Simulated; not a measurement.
# B₂H₅NO₂Si: one molecule under many settings

How do the results and run time of B₂H₅NO₂Si respond when the settings are drawn wide?

Method: the settings change from run to run; program: unnamed code, Gaussian basis.

## Step 1: The molecule

The geometry comes from an earlier relaxation with PBE0-D4 in a triple-zeta def2 set; it is a stationary point, not always the lowest conformer.

SMILES `BO[Si]1(O)BN1`, 11 atoms, charge 0, spin multiplicity 1.

Atoms are counted from 1 here; the program's logs count them from 0.

Bond lengths: B1–O2 1.343 Å, B1–H7 1.197 Å, B1–H8 1.210 Å, O2–Si3 1.660 Å, Si3–O4 1.632 Å, Si3–B5 1.893 Å, Si3–N6 1.719 Å, O4–H9 0.961 Å, B5–N6 1.404 Å, B5–H10 1.188 Å, N6–H11 1.012 Å. Angles: O2–B1–H7 118.8°, O2–B1–H8 120.6°, H7–B1–H8 120.6°, B1–O2–Si3 133.2°, O2–Si3–O4 108.0°, O2–Si3–B5 124.2°, O2–Si3–N6 113.7°, O4–Si3–B5 127.6°, O4–Si3–N6 117.6°, B5–Si3–N6 45.4°, Si3–O4–H9 116.5°, Si3–B5–N6 60.7°, Si3–B5–H10 165.4°, N6–B5–H10 133.9°, Si3–N6–B5 73.9°, Si3–N6–H11 152.2°, B5–N6–H11 133.9°.

## Step 2: PBE0/def2-TZVPP

Options: atoms shaken by 0.15 Å, density fitting with cc-pVTZ-jkfit, D4 dispersion.

File in.yaml:

```yaml
crystal:
  periodic: [false, false, false]
  atoms:
    - {symbol: B, position_ang: [0.099204, -2.306843, 0.547820]}
    - {symbol: O, position_ang: [-0.110281, -0.927883, 0.954643]}
    - {symbol: Si, position_ang: [0.295116, 0.241899, -0.086886]}
    - {symbol: O, position_ang: [0.747204, -0.148181, -1.632155]}
    - {symbol: B, position_ang: [0.007968, 2.451928, 0.747385]}
    - {symbol: N, position_ang: [-1.114522, 1.794327, 0.072363]}
    - {symbol: H, position_ang: [-0.094972, -3.225416, 1.252543]}
    - {symbol: H, position_ang: [0.655721, -2.647722, -0.301162]}
    - {symbol: H, position_ang: [0.653530, -1.089530, -1.646495]}
    - {symbol: H, position_ang: [0.124326, 3.524176, 1.001390]}
    - {symbol: H, position_ang: [-2.155013, 2.161696, -0.058399]}
basis:
  gaussian: {orbitals: def2-TZVPP, fitting: {mean_field: cc-pVTZ-jkfit}}
hamiltonian: {xc: {name: PBE0}, dispersion: d4}
output: {forces: true}
```

Started as:

```bash
$ dft run in.yaml --threads 4 --pin off --events-out ev --progress --plain --max-ram 10444MiB
```

The log of the run, shortened:

```text
Functional definition: PBE0
  name "PBE0"
  cite "Adamo & Barone, J. Chem. Phys. 110, 6158 (1999) doi:10.1063/1.478522"
  cite "Perdew, Burke & Ernzerhof, Phys. Rev. Lett. 77, 3865 (1996) doi:10.1103/PhysRevLett.77.3865"
  parent pbe
[...]
666 factors; integrals over basis functions are off by at most 9.9e-1 eV
[...]
mean field -14887.76959655 eV, -547.1154413806 hartree, gradient 5.2e-5 eV, S^2 0.000000; 0 other end points of the search recorded, 0 dependent functions left out
[...]
reference -14887.76963591 eV, -547.1154428271 hartree; 26, 26 occupied and 241, 241 virtual orbitals, 666 factors
Total energy: -14887.98287544 eV, -547.1232792352 hartree
Atom 0 at     0.099204    -2.306843     0.547820 Å, force    -1.549764     3.027616     4.454124 eV/Å
Atom 1 at    -0.110281    -0.927883     0.954643 Å, force    -0.050769    -4.273522    -1.372185 eV/Å
Atom 2 at     0.295116     0.241899    -0.086886 Å, force    -0.806857     7.199701     1.114366 eV/Å
Atom 3 at     0.747204    -0.148181    -1.632155 Å, force    -0.677468     0.349679     1.278780 eV/Å
Atom 4 at     0.007968     2.451928     0.747385 Å, force    -2.791599    -5.775688    -3.768932 eV/Å
Atom 5 at    -1.114522     1.794327     0.072363 Å, force     0.868673    -0.326865     0.862930 eV/Å
Atom 6 at    -0.094972    -3.225416     1.252543 Å, force    -0.732605     0.074802     0.797171 eV/Å
Atom 7 at     0.655721    -2.647722    -0.301162 Å, force     1.916296    -0.410784    -3.934650 eV/Å
Atom 8 at     0.653530    -1.089530    -1.646495 Å, force     0.122657    -1.214893    -0.797323 eV/Å
Atom 9 at     0.124326     3.524176     1.001390 Å, force     0.846411     2.217754     1.085040 eV/Å
Atom 10 at    -2.155013     2.161696    -0.058399 Å, force     2.855024    -0.867800     0.280677 eV/Å
Dipole moment:    -0.142413    -0.501984    -0.112839 e Å
```

It took 3.2 s on 4 threads, shared host; peak memory 0.45 GiB.

Largest force 7.440 eV/Å, dipole 2.56 D.

## Step 3: r2SCAN0/6-31G

This run has charge +1, multiplicity 2, atoms shaken by 0.15 Å, a point charge of 2.00 e beside it, D4 dispersion.

File in.yaml:

```yaml
crystal:
  periodic: [false, false, false]
  atoms:
    - {symbol: B, position_ang: [0.396419, -2.151956, 0.255806]}
    - {symbol: O, position_ang: [0.091556, -0.997057, 0.792568]}
    - {symbol: Si, position_ang: [0.176387, 0.455064, -0.346046]}
    - {symbol: O, position_ang: [1.021477, 0.038757, -1.716018]}
    - {symbol: B, position_ang: [0.057897, 2.344330, 0.533931]}
    - {symbol: N, position_ang: [-1.077287, 1.362219, -0.001972]}
    - {symbol: H, position_ang: [-0.357573, -3.025910, 1.259144]}
    - {symbol: H, position_ang: [0.987124, -2.472328, -0.646930]}
    - {symbol: H, position_ang: [0.747825, -0.976572, -1.529930]}
    - {symbol: H, position_ang: [0.360679, 3.384886, 0.738906]}
    - {symbol: H, position_ang: [-1.960907, 1.896309, -0.375708]}
basis:
  gaussian: {orbitals: 6-31G, point_charges: [{charge: 2.00, position_ang: [4.509, 0.141, 0.747]}]}
total_charge: 1
magnetization: {spin_polarized: true, initial_magnetization: 1}
hamiltonian: {xc: {name: r2SCAN0}, dispersion: d4}
output: {forces: true}
```

The command is unchanged.

The log of the run, shortened:

```text
Functional definition: r2SCAN0
  name "r2SCAN0"
  cite "Bursch, Neugebauer, Ehlert & Grimme, J. Chem. Phys. 156, 134105 (2022) doi:10.1063/5.0086040"
  cite "Furness, Kaplan, Ning, Perdew & Sun, J. Phys. Chem. Lett. 11, 8208 (2020) doi:10.1021/acs.jpclett.0c02405"
  cite "Furness, Kaplan, Ning, Perdew & Sun, J. Phys. Chem. Lett. 11, 9248 (2020) doi:10.1021/acs.jpclett.0c03077"
  parent r2scan
[...]
834 factors; integrals over basis functions are off by at most 2.6e-4 eV
[...]
mean field -14870.06480789 eV, -546.4648023979 hartree, gradient 5.8e-5 eV, S^2 0.774443; 0 other end points of the search recorded, 0 dependent functions left out
[...]
reference -14870.06481665 eV, -546.4648027198 hartree; 26, 25 occupied and 42, 43 virtual orbitals, 834 factors
Total energy: -14870.13175973 eV, -546.4672628328 hartree
[...]
Atom 1 at     0.091556    -0.997057     0.792568 Å, force     0.650631     2.611289    -1.133645 eV/Å
Atom 2 at     0.176387     0.455064    -0.346046 Å, force     2.675226    -1.105551     2.013312 eV/Å
Atom 3 at     1.021477     0.038757    -1.716018 Å, force    -0.634962    -3.740223     0.496272 eV/Å
Atom 4 at     0.057897     2.344330     0.533931 Å, force    -3.100273    -4.757765    -1.786731 eV/Å
Atom 5 at    -1.077287     1.362219    -0.001972 Å, force    -3.691892     8.444847     0.827271 eV/Å
Atom 6 at    -0.357573    -3.025910     1.259144 Å, force     1.616470     0.978007    -2.188620 eV/Å
Atom 7 at     0.987124    -2.472328    -0.646930 Å, force     0.978802    -0.685536    -1.431210 eV/Å
Atom 8 at     0.747825    -0.976572    -1.529930 Å, force     1.662644     1.549736    -2.810495 eV/Å
Atom 9 at     0.360679     3.384886     0.738906 Å, force     0.458065     2.255325     0.800754 eV/Å
Atom 10 at    -1.960907     1.896309    -0.375708 Å, force     1.659231    -1.998797     0.909026 eV/Å
Dipole moment:    -0.877357     0.273521     0.064359 e Å
```

Wall time 3.4 s (4 threads, shared host); peak memory 0.28 GiB.

Largest force 9.254 eV/Å, ⟨S²⟩ 0.774.

## Step 4: PBE0/aug-cc-pVTZ

Options: charge +1, multiplicity 2, D4 dispersion.

File in.yaml:

```yaml
crystal:
  periodic: [false, false, false]
  atoms:
    - {symbol: B, position_ang: [0.195670, -2.208540, 0.537860]}
    - {symbol: O, position_ang: [-0.034327, -0.903862, 0.757856]}
    - {symbol: Si, position_ang: [0.250971, 0.466566, -0.133823]}
    - {symbol: O, position_ang: [0.731790, 0.008421, -1.624827]}
    - {symbol: B, position_ang: [0.126675, 2.227257, 0.550670]}
    - {symbol: N, position_ang: [-1.006801, 1.633393, -0.027097]}
    - {symbol: H, position_ang: [-0.110110, -2.999504, 1.383282]}
    - {symbol: H, position_ang: [0.702070, -2.577814, -0.496825]}
    - {symbol: H, position_ang: [0.822700, -0.936267, -1.774870]}
    - {symbol: H, position_ang: [0.342769, 3.289656, 1.036911]}
    - {symbol: H, position_ang: [-1.955908, 1.943696, -0.188538]}
basis:
  gaussian: {orbitals: aug-cc-pVTZ}
total_charge: 1
magnetization: {spin_polarized: true, initial_magnetization: 1}
hamiltonian: {xc: {name: PBE0}, dispersion: d4}
```

The command is unchanged.

The log of the run:

```text
Functional definition: PBE0
  name "PBE0"
  cite "Adamo & Barone, J. Chem. Phys. 110, 6158 (1999) doi:10.1063/1.478522"
  cite "Perdew, Burke & Ernzerhof, Phys. Rev. Lett. 77, 3865 (1996) doi:10.1103/PhysRevLett.77.3865"
  parent pbe
  parameter a = 0.25
  parameter kappa = 0.804
  parameter beta = 0.06672455060314922
  exchange = (1 - a)*pbe_x(kappa = kappa, mu = beta*pi^2/3) + a*exact_x
  correlation = pbe_c(beta = beta)
1787 factors; their error is unknown
mean field evaluation 1: about -14859.6214 eV, gradient 8.1e1 eV
mean field evaluation 2: about -14804.8336 eV, gradient 1.3e2 eV
mean field evaluation 4: about -14880.9758 eV, gradient 9.1e0 eV
mean field evaluation 8: about -14881.2843 eV, gradient 3.1e-1 eV
mean field evaluation 16: about -14881.3069 eV, gradient 2.9e-3 eV
mean field evaluation 32: about -14877.1491 eV, gradient 1.8e1 eV
mean field -14881.30691102 eV, -546.8779420678 hartree, gradient 1.4e-5 eV, S^2 0.753865; 3 other end points of the search recorded, 0 dependent functions left out
reference -14881.30695322 eV, -546.8779436188 hartree; 26, 25 occupied and 369, 370 virtual orbitals, 1787 factors
Total energy: -14881.49166924 eV, -546.8847318073 hartree
```

Run time: 29 s. Hardware: 4 threads, shared host; peak memory 2.1 GiB.

⟨S²⟩ 0.754.

## Step 5: PBE0-DH/def2-TZVPP

in.yaml: that of step 4 with these lines changed.

```diff
@@ -15,5 +15,4 @@
 basis:
-  gaussian: {orbitals: aug-cc-pVTZ}
-total_charge: 1
-magnetization: {spin_polarized: true, initial_magnetization: 1}
-hamiltonian: {xc: {name: PBE0}, dispersion: d4}
+  gaussian: {orbitals: def2-TZVPP}
+hamiltonian: {xc: {name: PBE0-DH}}
+output: {forces: true}
```

The command is unchanged.

The log of the run, shortened:

```text
Functional definition: PBE0-DH
  name "PBE0-DH"
  cite "Brémond & Adamo, J. Chem. Phys. 135, 024106 (2011) doi:10.1063/1.3604569"
  cite "Perdew, Burke & Ernzerhof, Phys. Rev. Lett. 77, 3865 (1996) doi:10.1103/PhysRevLett.77.3865"
[...]
1614 factors; integrals over basis functions are off by at most 1.1e-3 eV
[...]
mean field -14886.36335299 eV, -547.0637628828 hartree, gradient 2.1e-6 eV, S^2 0.000000; 0 other end points of the search recorded, 0 dependent functions left out
10 core orbitals not correlated: weight in the atoms' cores, before any rotation towards them, 1.000 or more for the frozen orbitals, at most 0.000 for the correlated occupied ones
reference -14886.36337832 eV, -547.0637638138 hartree; 16, 16 occupied and 241, 241 virtual orbitals, 1614 factors
second order -32.81988365 eV of doubles, -0.00000000 eV of singles
[...]
Atom 1 at    -0.034327    -0.903862     0.757856 Å, force     0.074940     0.064603    -0.149263 eV/Å
Atom 2 at     0.250971     0.466566    -0.133823 Å, force    -0.114011    -0.095646    -0.034083 eV/Å
Atom 3 at     0.731790     0.008421    -1.624827 Å, force    -0.021044    -0.283536     0.148429 eV/Å
Atom 4 at     0.126675     2.227257     0.550670 Å, force    -0.005891     0.000127    -0.007451 eV/Å
Atom 5 at    -1.006801     1.633393    -0.027097 Å, force    -0.069486     0.007083    -0.027088 eV/Å
Atom 6 at    -0.110110    -2.999504     1.383282 Å, force     0.029950     0.072058    -0.082534 eV/Å
Atom 7 at     0.702070    -2.577814    -0.496825 Å, force    -0.047479     0.036930     0.096077 eV/Å
Atom 8 at     0.822700    -0.936267    -1.774870 Å, force    -0.035601     0.333056     0.058356 eV/Å
Atom 9 at     0.342769     3.289656     1.036911 Å, force    -0.024314    -0.088874    -0.040904 eV/Å
Atom 10 at    -1.955908     1.943696    -0.188538 Å, force     0.213771    -0.066829     0.038321 eV/Å
Dipole moment:    -0.223603    -0.120464    -0.104391 e Å
```

Run time: 15 s. Hardware: 4 threads, shared host; peak memory 0.92 GiB.

Largest force 0.340 eV/Å, dipole 1.32 D.

## Step 6: r2SCAN/def2-TZVP

This run has charge +1, multiplicity 2, coordinates scaled by 1.25, D3(BJ) with three-body dispersion.

File in.yaml:

```yaml
crystal:
  periodic: [false, false, false]
  atoms:
    - {symbol: B, position_ang: [0.244587, -2.760674, 0.672326]}
    - {symbol: O, position_ang: [-0.042909, -1.129827, 0.947320]}
    - {symbol: Si, position_ang: [0.313714, 0.583208, -0.167278]}
    - {symbol: O, position_ang: [0.914738, 0.010526, -2.031033]}
    - {symbol: B, position_ang: [0.158344, 2.784071, 0.688337]}
    - {symbol: N, position_ang: [-1.258502, 2.041741, -0.033871]}
    - {symbol: H, position_ang: [-0.137637, -3.749380, 1.729103]}
    - {symbol: H, position_ang: [0.877587, -3.222268, -0.621032]}
    - {symbol: H, position_ang: [1.028375, -1.170334, -2.218587]}
    - {symbol: H, position_ang: [0.428462, 4.112070, 1.296138]}
    - {symbol: H, position_ang: [-2.444885, 2.429620, -0.235672]}
basis:
  gaussian: {orbitals: def2-TZVP}
total_charge: 1
magnetization: {spin_polarized: true, initial_magnetization: 1}
hamiltonian: {xc: {name: r2SCAN}, dispersion: d3bjatm}
output: {forces: true}
```

Same command.

The log of the run, shortened:

```text
Functional definition: r2SCAN
  name "r2SCAN"
  cite "Furness, Kaplan, Ning, Perdew & Sun, J. Phys. Chem. Lett. 11, 8208 (2020) doi:10.1021/acs.jpclett.0c02405"
  cite "Furness, Kaplan, Ning, Perdew & Sun, J. Phys. Chem. Lett. 11, 9248 (2020) doi:10.1021/acs.jpclett.0c03077"
  parent r2scan
[...]
1267 factors; their error is unknown
[...]
mean field -14877.50304125 eV, -546.7381524323 hartree, gradient 2.2e-6 eV, S^2 0.801010; 10 other end points of the search recorded, 0 dependent functions left out
[...]
reference -14877.50306207 eV, -546.7381531974 hartree; 26, 25 occupied and 196, 197 virtual orbitals, 1267 factors
Total energy: -14877.57777102 eV, -546.7408987005 hartree
Atom 0 at     0.244587    -2.760674     0.672326 Å, force    -0.094557     2.125050    -0.247172 eV/Å
Atom 1 at    -0.042909    -1.129827     0.947320 Å, force     1.281283    -2.216498    -2.197539 eV/Å
Atom 2 at     0.313714     0.583208    -0.167278 Å, force    -1.059279    -1.916233    -1.728559 eV/Å
Atom 3 at     0.914738     0.010526    -2.031033 Å, force    -0.871100    -3.347970     2.888240 eV/Å
Atom 4 at     0.158344     2.784071     0.688337 Å, force    -3.566680     0.120146    -1.632217 eV/Å
Atom 5 at    -1.258502     2.041741    -0.033871 Å, force     1.514651     0.838767     1.987936 eV/Å
Atom 6 at    -0.137637    -3.749380     1.729103 Å, force     0.782563     2.637754    -2.389932 eV/Å
Atom 7 at     0.877587    -3.222268    -0.621032 Å, force    -1.453488     1.198425     3.052165 eV/Å
Atom 8 at     1.028375    -1.170334    -2.218587 Å, force    -0.660029     5.179118     1.326300 eV/Å
Atom 9 at     0.428462     4.112070     1.296138 Å, force    -0.417372    -3.489422    -1.265371 eV/Å
Atom 10 at    -2.444885     2.429620    -0.235672 Å, force     4.544008    -1.129137     0.206148 eV/Å
Dipole moment:    -0.191355     0.321255     0.282142 e Å
```

It took 33 s on 4 threads, shared host; peak memory 0.73 GiB.

Largest force 5.387 eV/Å, ⟨S²⟩ 0.801.

## Step 7: MP2/def2-TZVPD

Set apart from the defaults: atoms shaken by 0.08 Å, correlated electrons set to all, high accuracy, the search for lower states set to off.

File in.yaml:

```yaml
crystal:
  periodic: [false, false, false]
  atoms:
    - {symbol: B, position_ang: [0.257397, -2.209619, 0.642110]}
    - {symbol: O, position_ang: [0.058868, -0.930456, 0.812848]}
    - {symbol: Si, position_ang: [0.139144, 0.316876, -0.143855]}
    - {symbol: O, position_ang: [0.632034, -0.039583, -1.667860]}
    - {symbol: B, position_ang: [0.164501, 2.159260, 0.520240]}
    - {symbol: N, position_ang: [-0.946675, 1.624162, -0.038696]}
    - {symbol: H, position_ang: [-0.023689, -2.984569, 1.360031]}
    - {symbol: H, position_ang: [0.787636, -2.594297, -0.524871]}
    - {symbol: H, position_ang: [0.883969, -0.976531, -1.778127]}
    - {symbol: H, position_ang: [0.264176, 3.217260, 1.107050]}
    - {symbol: H, position_ang: [-1.958747, 1.851579, -0.189122]}
basis:
  gaussian: {orbitals: def2-TZVPD}
hamiltonian: {xc: {name: HF}}
correlation: {method: mp2, electrons: all}
accuracy: high
scf: {lower_state_search: off}
output: {forces: true}
```

Same command.

The log of the run, shortened:

```text
Functional definition: HF
  name "HF"
  cite "Fock, Z. Phys. 61, 126 (1930) doi:10.1007/BF01340294"
  parent pbe
[...]
4527 factors; integrals over basis functions are off by at most 3.7e-9 eV
[...]
mean field -14847.01929750 eV, -545.6178955120 hartree, gradient 1.5e-8 eV, S^2 0.000000; 0 other end points of the search recorded, 0 dependent functions left out
reference -14847.01929750 eV, -545.6178955120 hartree; 26, 26 occupied and 253, 253 virtual orbitals, 4527 factors
second order -31.97645600 eV of doubles, -0.00000000 eV of singles
[...]
Total energy: -14878.99575350 eV, -546.7930085957 hartree
Atom 0 at     0.257397    -2.209619     0.642110 Å, force     1.906364    -0.846304    -4.505269 eV/Å
Atom 1 at     0.058868    -0.930456     0.812848 Å, force    -1.072907    -0.299936     1.686498 eV/Å
Atom 2 at     0.139144     0.316876    -0.143855 Å, force     2.049270     4.439118    -1.106973 eV/Å
Atom 3 at     0.632034    -0.039583    -1.667860 Å, force    -0.285610    -0.959775     0.250414 eV/Å
Atom 4 at     0.164501     2.159260     0.520240 Å, force     1.881257     0.535867     1.390069 eV/Å
Atom 5 at    -0.946675     1.624162    -0.038696 Å, force    -4.353673    -1.543910    -1.491773 eV/Å
Atom 6 at    -0.023689    -2.984569     1.360031 Å, force    -0.722322    -1.944929     2.214381 eV/Å
Atom 7 at     0.787636    -2.594297    -0.524871 Å, force    -0.772818     0.505358     1.859358 eV/Å
Atom 8 at     0.883969    -0.976531    -1.778127 Å, force    -0.072787     0.403622    -0.114676 eV/Å
Atom 9 at     0.264176     3.217260     1.107050 Å, force     0.233826    -0.463994    -0.444669 eV/Å
Atom 10 at    -1.958747     1.851579    -0.189122 Å, force     1.209400     0.174884     0.262639 eV/Å
Dipole moment:    -0.345513    -0.376548    -0.013335 e Å
Checks for a lower state left out: starts, cluster_reference, orbital_swaps, neighbouring_geometries, increment
```

Wall time 45 s (4 threads, shared host); peak memory 2.4 GiB.

Largest force 5.013 eV/Å, dipole 2.46 D.

## Step 8: r2SCAN0/def2-TZVP

Options: charge +1, multiplicity 2, restricted open-shell orbitals, atoms shaken by 0.08 Å, a grid of angular degree 47, D3(BJ) with three-body dispersion, the search for lower states set to full.

File in.yaml:

```yaml
crystal:
  periodic: [false, false, false]
  atoms:
    - {symbol: B, position_ang: [0.266994, -2.191062, 0.543346]}
    - {symbol: O, position_ang: [-0.001209, -0.975013, 0.719579]}
    - {symbol: Si, position_ang: [0.249512, 0.496092, -0.015358]}
    - {symbol: O, position_ang: [0.830117, 0.013541, -1.573878]}
    - {symbol: B, position_ang: [0.210054, 2.182593, 0.427202]}
    - {symbol: N, position_ang: [-0.947008, 1.545001, -0.129579]}
    - {symbol: H, position_ang: [-0.085736, -3.011837, 1.303132]}
    - {symbol: H, position_ang: [0.633808, -2.694429, -0.540583]}
    - {symbol: H, position_ang: [0.763342, -0.819672, -1.831232]}
    - {symbol: H, position_ang: [0.519474, 3.233831, 1.002688]}
    - {symbol: H, position_ang: [-1.965689, 1.953251, -0.196158]}
basis:
  gaussian: {orbitals: def2-TZVP, final_grid: {core_spheres: 20, valence_spheres: 16, degree: 47}}
total_charge: 1
magnetization: {spin_polarized: false, initial_magnetization: 1}
hamiltonian: {xc: {name: r2SCAN0}, dispersion: d3bjatm}
scf: {lower_state_search: full}
output: {forces: true}
```

Same command.

The log of the run, shortened:

```text
Functional definition: r2SCAN0
  name "r2SCAN0"
  cite "Bursch, Neugebauer, Ehlert & Grimme, J. Chem. Phys. 156, 134105 (2022) doi:10.1063/5.0086040"
  cite "Furness, Kaplan, Ning, Perdew & Sun, J. Phys. Chem. Lett. 11, 8208 (2020) doi:10.1021/acs.jpclett.0c02405"
  cite "Furness, Kaplan, Ning, Perdew & Sun, J. Phys. Chem. Lett. 11, 9248 (2020) doi:10.1021/acs.jpclett.0c03077"
  parent r2scan
[...]
1283 factors; their error is unknown
[...]
mean field -14885.31218397 eV, -547.0251331338 hartree, gradient 1.2e-5 eV, S^2 0.750000; 20 other end points of the search recorded, 0 dependent functions left out
[...]
reference -14885.31219765 eV, -547.0251336366 hartree; 26, 25 occupied and 196, 197 virtual orbitals, 1283 factors
Total energy: -14885.38760979 eV, -547.0279049817 hartree
Atom 0 at     0.266994    -2.191062     0.543346 Å, force    -0.030151    -3.866068    -1.250106 eV/Å
Atom 1 at    -0.001209    -0.975013     0.719579 Å, force     0.017313     4.832676     0.066714 eV/Å
Atom 2 at     0.249512     0.496092    -0.015358 Å, force     2.087567    -9.261597    -5.208850 eV/Å
Atom 3 at     0.830117     0.013541    -1.573878 Å, force    -0.333804     7.090072     4.528679 eV/Å
Atom 4 at     0.210054     2.182593     0.427202 Å, force    -2.181182     5.381505     1.602438 eV/Å
Atom 5 at    -0.947008     1.545001    -0.129579 Å, force    -2.210834     4.243586     1.337923 eV/Å
Atom 6 at    -0.085736    -3.011837     1.303132 Å, force     0.214150    -0.631813     0.794269 eV/Å
Atom 7 at     0.633808    -2.694429    -0.540583 Å, force     0.025920     0.449631     0.446410 eV/Å
Atom 8 at     0.763342    -0.819672    -1.831232 Å, force    -0.219169    -5.867975    -1.543983 eV/Å
Atom 9 at     0.519474     3.233831     1.002688 Å, force    -0.072010    -1.107775    -0.741960 eV/Å
Atom 10 at    -1.965689     1.953251    -0.196158 Å, force     2.702199    -1.262243    -0.031534 eV/Å
Dipole moment:    -0.284284     0.119764     0.305440 e Å
```

Wall time 64 s (4 threads, shared host); peak memory 1 GiB.

Largest force 10.829 eV/Å.

[end of part 1 of 2]
